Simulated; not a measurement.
**Cu3Pd and its elements: formation energy from the elements in Python**

Is Cu3Pd stable against its elements? The task is a formation energy from the elements, for Cu3Pd and its elements.

All numbers are computed with the Python package of the program. Level of theory: DFT PBEsol, plane waves, PAW.

**What was measured.**

From “Dislocation healing during hydrogen absorption and desorption in palladium”, 2022, arxiv:2204.14071, for a bulk crystal of Pd at 293.15 K: lattice constant a 3.8902 ± 0.0006 Å.

The runs below are set against these values where they give the same quantity.

## (1) Starting point

Cu3Pd Pm-3m: Symmetry: Pm-3m, No. 221, cubic system. Conventional cell: a = 3.690 Å, b = 3.690 Å, c = 3.690 Å, α = 90.00°, β = 90.00°, γ = 90.00°. Cu (site symmetry 4/mmm) is surrounded by 8 Cu at 2.61 Å and 4 Pd at 2.61 Å. Pd (site symmetry m-3m) is surrounded by 12 Cu at 2.61 Å.

Cu Fm-3m: Symmetry: Fm-3m, No. 225, cubic system. The conventional cell has a = 3.615 Å, b = 3.615 Å, c = 3.615 Å, α = 90.00°, β = 90.00°, γ = 90.00°. Around Cu (site symmetry m-3m) lie 12 Cu at 2.56 Å.

Pd Fm-3m: Symmetry: Fm-3m, No. 225, cubic system. Conventional cell: a = 3.893 Å, b = 3.893 Å, c = 3.893 Å, α = 90.00°, β = 90.00°, γ = 90.00°. Pd (site symmetry m-3m) is surrounded by 12 Pd at 2.75 Å.

The script holds or builds the structure itself.

## (2) Script

formation_cu3pd.py

```python
"""Formation energy of Cu3Pd from the elements, after relaxing cells and atoms."""

from collections import Counter

import dft as az
import numpy as np
import pandas as pd

PHASES = {
    "Cu3Pd": (
        [(3.69, 0.0, 0.0), (0.0, 3.69, 0.0), (0.0, 0.0, 3.69)],
        [
            ("Cu", (0.0, 0.5, 0.5)),
            ("Cu", (0.5, 0.0, 0.5)),
            ("Cu", (0.5, 0.5, 0.0)),
            ("Pd", (0.0, 0.0, 0.0)),
        ],
    ),
    "Cu": (
        [(0.0, 1.8075, 1.8075), (1.8075, 0.0, 1.8075), (1.8075, 1.8075, 0.0)],
        [
            ("Cu", (0.0, 0.0, 0.0)),
        ],
    ),
    "Pd": (
        [(0.0, 1.9465, 1.9465), (1.9465, 0.0, 1.9465), (1.9465, 1.9465, 0.0)],
        [
            ("Pd", (0.0, 0.0, 0.0)),
        ],
    ),
}


def build(vectors, sites):
    crystal = az.Crystal(lattice=az.Lattice.of(vectors))
    for symbol, position in sites:
        crystal = crystal.atom(symbol, position)
    return crystal


def solve(name, crystal):
    calc = (
        crystal.calculation()
        .functional("pbesol")
        .basis(520)
        .kpoints(spacing=0.33)  # the mesh must be finer for metals
        .occupations("gaussian", width=0.1)
        .stress()  # GPa
    )
    calc = calc.relax(force_tolerance=0.03, max_steps=40, cell=True)
    return calc.run(threads=1, pin="off")


def counts(outcome):
    return Counter(site.symbol for site in outcome.lattice.sites)

def formation_energy(outcome, mu):
    n = counts(outcome)
    return (outcome.report["energy_sigma0_ev"] - sum(k * mu[element] for element, k in n.items())) / sum(n.values())


def volume_per_atom(outcome):
    return abs(np.linalg.det(outcome.lattice.cell_ang)) / len(outcome.lattice.sites)

phases = {name: build(*cell) for name, cell in PHASES.items()}

done = {name: solve(name, crystal) for name, crystal in phases.items()}

# chemical potentials of the elements at zero temperature
references = {"Cu": "Cu", "Pd": "Pd"}
mu = {element: done[name].report["energy_sigma0_ev"] / len(done[name].lattice.sites) for element, name in references.items()}

target = done["Cu3Pd"]
heat = formation_energy(target, mu)
rows = [(name, len(o.lattice.sites), volume_per_atom(o), formation_energy(o, mu)) for name, o in done.items()]
print(pd.DataFrame(rows, columns=["phase", "atoms", "V (A^3/atom)", "E_form (eV/atom)"]).round(4).to_string(index=False))
```

## (3) What the engine is handed

The engine receives this input (first run):

```yaml
crystal:
  lattice:
    - [3.69, 0.0, 0.0]
    - [0.0, 3.69, 0.0]
    - [0.0, 0.0, 3.69]
  atoms:
    - { symbol: Cu, position: [0.0, 0.5, 0.5] }
    - { symbol: Cu, position: [0.5, 0.0, 0.5] }
    - { symbol: Cu, position: [0.5, 0.5, 0.0] }
    - { symbol: Pd, position: [0.0, 0.0, 0.0] }
basis:
  ecutwfc: 520.0
kpoints:
  mp_grid:
    kspacing: 0.33
hamiltonian:
  xc: pbesol
scf:
  occupations:
    method: gaussian
    width: 0.1
relax:
  f_tol: 0.03
  max_steps: 40
  cell: {}
output:
  stress: true
```

## (4) The run

Run with:

```console
python formation_cu3pd.py
```

Standard output:

```text
phase  atoms  V (A^3/atom)  E_form (eV/atom)
Cu3Pd      4       12.1828           -0.1074
   Cu      1       11.3125            0.0000
   Pd      1       14.5228            0.0000
```

It took 18 s on 1 thread of Arm Neoverse V2, shared host; peak memory 0.47 GiB.

## (5) Inputs of later runs

The engine's inputs for the other runs:

Run 2, against run 1:

```diff
@@ -3,3 +3,3 @@
-    - [3.69, 0.0, 0.0]
-    - [0.0, 3.69, 0.0]
-    - [0.0, 0.0, 3.69]
+    - [0.0, 1.8075, 1.8075]
+    - [1.8075, 0.0, 1.8075]
+    - [1.8075, 1.8075, 0.0]
@@ -7,4 +7 @@
-    - { symbol: Cu, position: [0.0, 0.5, 0.5] }
-    - { symbol: Cu, position: [0.5, 0.0, 0.5] }
-    - { symbol: Cu, position: [0.5, 0.5, 0.0] }
-    - { symbol: Pd, position: [0.0, 0.0, 0.0] }
+    - { symbol: Cu, position: [0.0, 0.0, 0.0] }
```

Run 3, against run 1:

```diff
@@ -3,3 +3,3 @@
-    - [3.69, 0.0, 0.0]
-    - [0.0, 3.69, 0.0]
-    - [0.0, 0.0, 3.69]
+    - [0.0, 1.9465, 1.9465]
+    - [1.9465, 0.0, 1.9465]
+    - [1.9465, 1.9465, 0.0]
@@ -7,3 +6,0 @@
-    - { symbol: Cu, position: [0.0, 0.5, 0.5] }
-    - { symbol: Cu, position: [0.5, 0.0, 0.5] }
-    - { symbol: Cu, position: [0.5, 0.5, 0.0] }
```

## (6) What each run gave

One row for each of the 3 runs:

```
run           system  space group at the end  energy (eV/atom)  from the elements (meV/atom)  final volume (Å³/atom)  SCF cycles in all  CPU time (s)
  1  Cu3Pd (4 atoms)                   Pm-3m        -6668.3418                        -107.4                   12.18                 33            12
  2      Cu (1 atom)                   Fm-3m        -6588.7605                           0.0                   11.31                 30           2.5
  3      Pd (1 atom)                   Fm-3m        -6906.6560                           0.0                   14.52                 23           2.2
```

Energies are extrapolated to zero smearing width, as in the script. Totals carry meaning only in balanced differences at one level of theory.

## (7) Path of the relaxation of run 1

The steps of the relaxation:

| step | E - E(step 1) (eV/cell) | largest force component (eV/Å) | pressure (GPa) | volume (Å³) |
| --- | --- | --- | --- | --- |
| 1 | 0.0000 | 0.0000 | -5.03 | 50.24 |
| 2 | -0.0233 | 0.0000 | -1.27 | 49.09 |
| 3 | -0.0248 | 0.0000 | 0.09 | 48.71 |
| 4 | -0.0248 | 0.0000 | 0.00 | 48.73 |
| 5 | -0.0245 | 0.0000 | -0.01 | 48.73 |

Step 1 is the start. Step 5 repeats the geometry before it on a plane-wave basis chosen anew for that cell, so its energy need not be comparable with the rows above.

|  | before | after | change |
| --- | --- | --- | --- |
| a (Å) | 3.690 | 3.653 | -1.0 % |
| b (Å) | 3.690 | 3.653 | -1.0 % |
| c (Å) | 3.690 | 3.653 | -1.0 % |
| volume (Å³/atom) | 12.56 | 12.18 | -3.0 % |
| shortest distance (Å) | 2.609 | 2.583 | -1.0 % |
| space group (0.01 Å) | Pm-3m | Pm-3m | same |

Forces and stress were held to the start's 48 operations: a distortion of lower symmetry was not tested.

## (8) How the relaxation of run 3 went

The steps of the relaxation:

```csv
step,E - E(step 1) (eV/cell),largest force component (eV/Å),pressure (GPa),volume (Å³)
1,0.0000,0.0000,-3.08,14.75
2,-0.0009,0.0000,2.56,14.35
3,-0.0022,0.0000,-0.09,14.53
4,-0.0022,0.0000,0.00,14.52
5,-0.0022,0.0000,0.00,14.52
```

Step 1 is the start. Step 5 repeats the geometry before it on a plane-wave basis chosen anew for that cell, so its energy need not be comparable with the rows above.

Lengths and angles in the start's conventional setting:

|  | before | after | change |
| --- | --- | --- | --- |
| a (Å) | 3.893 | 3.873 | -0.5 % |
| b (Å) | 3.893 | 3.873 | -0.5 % |
| c (Å) | 3.893 | 3.873 | -0.5 % |
| volume (Å³/atom) | 14.75 | 14.52 | -1.5 % |
| shortest distance (Å) | 2.753 | 2.739 | -0.5 % |
| space group (0.01 Å) | Fm-3m | Fm-3m | same |

The run keeps the 48 symmetry operations of the start, so it could not have lowered the symmetry.

## (9) What came out

```
                                 quantity          value
                            runs compared              3
energy of Cu3Pd (run 1) from the elements  -107 meV/atom
```

**Reading.** Cu3Pd lies 107 meV/atom below its elements, which says nothing yet of competing compounds. In run 1, the volume shrank by 3.0 % over 3 moves, and the space group stayed Pm-3m. Against the measured lattice constant a of Pd, 3.8902 Å (293.15 K; quoted in “Dislocation healing during hydrogen absorption and desorption in palladium”, 2022, arxiv:2204.14071), the calculated 3.873 Å is off by -0.4 %. That is the cell relaxed with PBEsol, without thermal expansion or zero-point motion. In run 3, the volume shrank by 1.5 % over 3 moves, and the space group stayed Fm-3m. The compound is the structure given, not necessarily its lowest; energies are at zero temperature, with no correction for gases. A semilocal functional's error on such energies is often 0.05 to 0.1 eV an atom, and 0.1 to 0.3 eV against gases such as O2 or F2.
